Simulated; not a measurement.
# C₂H₅OSi radical: one molecule under many settings, part 2 of 2

Gaussian basis; the settings change from run to run.

## Step 7: RPBE/def2-mTZVPP

Set apart from the defaults: restricted open-shell orbitals, density fitting with cc-pVTZ-jkfit, relativity set to scalar.

in.yaml

```yaml
crystal:
  periodic: [false, false, false]
  atoms:
    - {symbol: C, position_ang: [0.066836, 1.432853, -0.588541]}
    - {symbol: C, position_ang: [0.248617, 0.119878, -0.705627]}
    - {symbol: Si, position_ang: [-0.121795, -1.018335, 0.705601]}
    - {symbol: O, position_ang: [-1.177723, -2.238529, 0.333459]}
    - {symbol: H, position_ang: [0.287051, 2.125368, -1.396301]}
    - {symbol: H, position_ang: [-0.312279, 1.875465, 0.329200]}
    - {symbol: H, position_ang: [0.622665, -0.280666, -1.645544]}
    - {symbol: H, position_ang: [1.049362, -1.867668, 1.091236]}
    - {symbol: H, position_ang: [-0.574233, -0.194565, 1.859518]}
basis:
  gaussian: {orbitals: def2-mTZVPP, fitting: {mean_field: cc-pVTZ-jkfit}}
magnetization: {spin_polarized: false, initial_magnetization: 1}
hamiltonian: {xc: {name: RPBE}, pseudopotentials: {relativity: scalar}}
output: {forces: true}
```

Command:

```console
$ dft run in.yaml --threads 4 --pin off --events-out ev --progress --plain --max-ram 10444MiB
```

Output, cut to the lines that bear on the results:

```text
Functional definition: RPBE
  name "RPBE"
  cite "Hammer, Hansen & Nørskov, Phys. Rev. B 59, 7413 (1999) doi:10.1103/PhysRevB.59.7413"
  cite "Perdew, Burke & Ernzerhof, Phys. Rev. Lett. 77, 3865 (1996) doi:10.1103/PhysRevLett.77.3865"
[...]
508 factors; integrals over basis functions are off by at most 2.6e-1 eV
[...]
mean field -12096.01595057 eV, -444.5203872092 hartree, gradient 6.6e-6 eV, S^2 0.750000; 6 other end points of the search recorded, 0 dependent functions left out
[...]
reference -12096.01598860 eV, -444.5203886071 hartree; 20, 19 occupied and 94, 95 virtual orbitals, 508 factors
Total energy: -12096.01598860 eV, -444.5203886071 hartree
Relativity: scalar
Atom 0 at     0.066836     1.432853    -0.588541 Å, force    -0.093006     0.560894     0.076225 eV/Å
Atom 1 at     0.248617     0.119878    -0.705627 Å, force     0.242327    -0.403171    -0.234622 eV/Å
Atom 2 at    -0.121795    -1.018335     0.705601 Å, force    -0.200444     0.027500     0.183865 eV/Å
Atom 3 at    -1.177723    -2.238529     0.333459 Å, force    -0.246672    -0.386149    -0.085770 eV/Å
Atom 4 at     0.287051     2.125368    -1.396301 Å, force     0.044581     0.214708    -0.225011 eV/Å
Atom 5 at    -0.312279     1.875465     0.329200 Å, force    -0.098021     0.176717     0.231728 eV/Å
Atom 6 at     0.622665    -0.280666    -1.645544 Å, force     0.093573    -0.153390    -0.252213 eV/Å
Atom 7 at     1.049362    -1.867668     1.091236 Å, force     0.246754    -0.152232     0.089509 eV/Å
Atom 8 at    -0.574233    -0.194565     1.859518 Å, force     0.010909     0.115122     0.216288 eV/Å
Dipole moment:     0.300396     0.446899    -0.053723 e Å
```

It took 3.5 s on 4 threads of Arm Neoverse V1, shared host.

Largest force 0.574 eV/Å, dipole 2.60 D.

## Step 8: wB97X-V/pcseg-2

Options: charge -1, multiplicity 1, a grid of angular degree 11.

in.yaml, as its differences from that of step 7:

```diff
@@ -13,5 +13,4 @@
 basis:
-  gaussian: {orbitals: def2-mTZVPP, fitting: {mean_field: cc-pVTZ-jkfit}}
-magnetization: {spin_polarized: false, initial_magnetization: 1}
-hamiltonian: {xc: {name: RPBE}, pseudopotentials: {relativity: scalar}}
-output: {forces: true}
+  gaussian: {orbitals: pcseg-2, final_grid: {core_spheres: 5, valence_spheres: 4, degree: 11}}
+total_charge: -1
+hamiltonian: {xc: {name: wB97X-V}}
```

Same command.

Output, cut to the lines that bear on the results:

```text
Functional definition: wB97X-V
  name "wB97X-V"
  cite "Mardirossian & Head-Gordon, Phys. Chem. Chem. Phys. 16, 9904 (2014) doi:10.1039/C3CP54374A"
  cite "Becke, J. Chem. Phys. 107, 8554 (1997) doi:10.1063/1.475007"
  cite "Vydrov & Van Voorhis, J. Chem. Phys. 133, 244103 (2010) doi:10.1063/1.3521275"
[...]
      + integral(e_c_pw_opposite_spin*poly(b97_u_opposite, cos0, cos1)) + vv10(b, c)
992 factors; their error is unknown
258 factors; integrals over basis functions are off by at most 1.5e-5 eV
[...]
mean field -12080.11705995 eV, -443.9361137559 hartree, gradient 8.5e-5 eV, S^2 0.000000; 0 other end points of the search recorded, 0 dependent functions left out
reference -12080.11705704 eV, -443.9361136487 hartree; 20, 20 occupied and 174, 174 virtual orbitals, 992 factors
Total energy: -12080.11705704 eV, -443.9361136487 hartree
```

Run time: 2.6 s. Hardware: 4 threads of Arm Neoverse V1, shared host.

## Step 9: LC-wPBE/6-31G*

Set apart from the defaults: restricted open-shell orbitals, relativity set to scalar.

in.yaml, as its differences from that of step 8:

```diff
@@ -13,4 +13,5 @@
 basis:
-  gaussian: {orbitals: pcseg-2, final_grid: {core_spheres: 5, valence_spheres: 4, degree: 11}}
-total_charge: -1
-hamiltonian: {xc: {name: wB97X-V}}
+  gaussian: {orbitals: "6-31G*"}
+magnetization: {spin_polarized: false, initial_magnetization: 1}
+hamiltonian: {xc: {name: LC-wPBE}, pseudopotentials: {relativity: scalar}}
+output: {forces: true}
```

The command is unchanged.

Output, cut to the lines that bear on the results:

```text
Functional definition: LC-wPBE
  name "LC-wPBE"
  cite "Vydrov & Scuseria, J. Chem. Phys. 125, 234109 (2006) doi:10.1063/1.2409292"
  cite "Heyd & Scuseria, J. Chem. Phys. 120, 7274 (2004) doi:10.1063/1.1668634"
  cite "Ernzerhof & Perdew, J. Chem. Phys. 109, 3313 (1998) doi:10.1063/1.476928"
  cite "Perdew, Burke & Ernzerhof, Phys. Rev. Lett. 77, 3865 (1996) doi:10.1103/PhysRevLett.77.3865"
  parent pbe
[...]
891 factors; their error is unknown
297 factors; integrals over basis functions are off by at most 1.4e-5 eV
[...]
mean field -12088.99465434 eV, -444.2623593320 hartree, gradient 7.1e-6 eV, S^2 0.750000; 3 other end points of the search recorded, 0 dependent functions left out
[...]
reference -12088.99465434 eV, -444.2623593322 hartree; 20, 19 occupied and 54, 55 virtual orbitals, 891 factors
Total energy: -12088.99465434 eV, -444.2623593322 hartree
Relativity: scalar
Atom 0 at     0.066836     1.432853    -0.588541 Å, force     0.011133    -0.035610    -0.004339 eV/Å
Atom 1 at     0.248617     0.119878    -0.705627 Å, force    -0.028090    -0.002089     0.011285 eV/Å
Atom 2 at    -0.121795    -1.018335     0.705601 Å, force     0.562010     0.295584     0.252920 eV/Å
Atom 3 at    -1.177723    -2.238529     0.333459 Å, force    -0.463423    -0.452782    -0.152930 eV/Å
Atom 4 at     0.287051     2.125368    -1.396301 Å, force     0.010829     0.041174    -0.030143 eV/Å
Atom 5 at    -0.312279     1.875465     0.329200 Å, force    -0.020213     0.047401     0.030427 eV/Å
Atom 6 at     0.622665    -0.280666    -1.645544 Å, force     0.018020    -0.000490    -0.036481 eV/Å
Atom 7 at     1.049362    -1.867668     1.091236 Å, force    -0.095645     0.126612    -0.025918 eV/Å
Atom 8 at    -0.574233    -0.194565     1.859518 Å, force     0.005379    -0.019800    -0.044821 eV/Å
Dipole moment:     0.219445     0.418975    -0.069453 e Å
```

Run time: 3.4 s. Hardware: 4 threads of Arm Neoverse V1, shared host.

Largest force 0.684 eV/Å, dipole 2.30 D.

## Step 10: r2SCAN50/cc-pVTZ-DK

Set apart from the defaults: atoms shaken by 0.03 Å, finite nuclei, D4 dispersion, high accuracy.

in.yaml

```yaml
crystal:
  periodic: [false, false, false]
  atoms:
    - {symbol: C, position_ang: [0.093210, 1.454256, -0.600199]}
    - {symbol: C, position_ang: [0.269239, 0.164044, -0.688387]}
    - {symbol: Si, position_ang: [-0.066588, -1.017186, 0.759361]}
    - {symbol: O, position_ang: [-1.153008, -2.274185, 0.336800]}
    - {symbol: H, position_ang: [0.284777, 2.151122, -1.422554]}
    - {symbol: H, position_ang: [-0.333533, 1.840882, 0.363442]}
    - {symbol: H, position_ang: [0.635475, -0.284306, -1.662528]}
    - {symbol: H, position_ang: [1.065029, -1.882692, 1.065232]}
    - {symbol: H, position_ang: [-0.512719, -0.178905, 1.878705]}
basis:
  gaussian: {orbitals: cc-pVTZ-DK, nuclear_model: gaussian}
magnetization: {spin_polarized: true, initial_magnetization: 1}
hamiltonian: {xc: {name: r2SCAN50}, dispersion: d4}
accuracy: high
```

Same command.

Output, cut to the lines that bear on the results:

```text
Functional definition: r2SCAN50
  name "r2SCAN50"
  cite "Bursch, Neugebauer, Ehlert & Grimme, J. Chem. Phys. 156, 134105 (2022) doi:10.1063/5.0086040"
  cite "Furness, Kaplan, Ning, Perdew & Sun, J. Phys. Chem. Lett. 11, 8208 (2020) doi:10.1021/acs.jpclett.0c02405"
  cite "Furness, Kaplan, Ning, Perdew & Sun, J. Phys. Chem. Lett. 11, 9248 (2020) doi:10.1021/acs.jpclett.0c03077"
  parent r2scan
[...]
3429 factors; integrals over basis functions are off by at most 3.8e-9 eV
[...]
mean field -12094.40210987 eV, -444.4610796576 hartree, gradient 6.6e-8 eV, S^2 0.756020; 4 other end points of the search recorded, 0 dependent functions left out
reference -12094.40211124 eV, -444.4610797079 hartree; 20, 19 occupied and 174, 175 virtual orbitals, 3429 factors
Total energy: -12094.45259216 eV, -444.4629348474 hartree
Relativity: scalar
```

It took 57 s on 4 threads of Arm Neoverse V1, shared host; peak memory 1.4 GiB.

⟨S²⟩ 0.756.

## Step 11: The runs in one table

```csv
level,charge,multiplicity,geometry,functions,energy (eV),time
wB97/cc-pVTZ-DK,1,1,relaxed,194,-12087.067,35 s
PBE/cc-pVTZ,0,2,scaled,194,-12063.325,6.5 s
B97M-V/x2c-TZVPPall,1,1,relaxed,205,-12084.888,18 s
r2SCAN50/def2-SVP,0,2,relaxed,85,-12068.200,17 s
SPW92/6-31++G**,0,2,scaled,110,-12008.588,1.8 s
RPBE/def2-mTZVPP,0,2,relaxed,114,-12096.016,3.5 s
wB97X-V/pcseg-2,-1,1,relaxed,194,-12080.117,2.6 s
LC-wPBE/6-31G*,0,2,relaxed,74,-12088.995,3.4 s
r2SCAN50/cc-pVTZ-DK,0,2,shaken,194,-12094.453,57 s
```

## Step 12: Results

This closing draws on all 2 parts.

| quantity | value |
| --- | --- |
| runs | 9 |
| quickest | SPW92/6-31++G**, 1.8 s |
| slowest | r2SCAN50/cc-pVTZ-DK, 57 s |
| spread of total energies, same state and geometry | 27.8 eV |
| dipole, same state and geometry | 2.30 to 2.60 D |

What this shows: r2SCAN50/cc-pVTZ-DK took 33 times as long as SPW92/6-31++G**. The jobs differ in tasks and options as well as level. Total energies at one charge and spin differ by 28 eV between levels, so only differences within one level mean anything. Some of these runs are scalar-relativistic and others not, which shifts the totals of all-electron atoms past neon by eV; core potentials, where a basis has them, take the core out of the total altogether. At the PBE0-D4/def2-TZVP geometry and in the same state, runs without warnings or point charges leave forces up to 0.68 eV/Å (LC-wPBE/6-31G*), against 4.4 eV/Å where the atoms were moved.
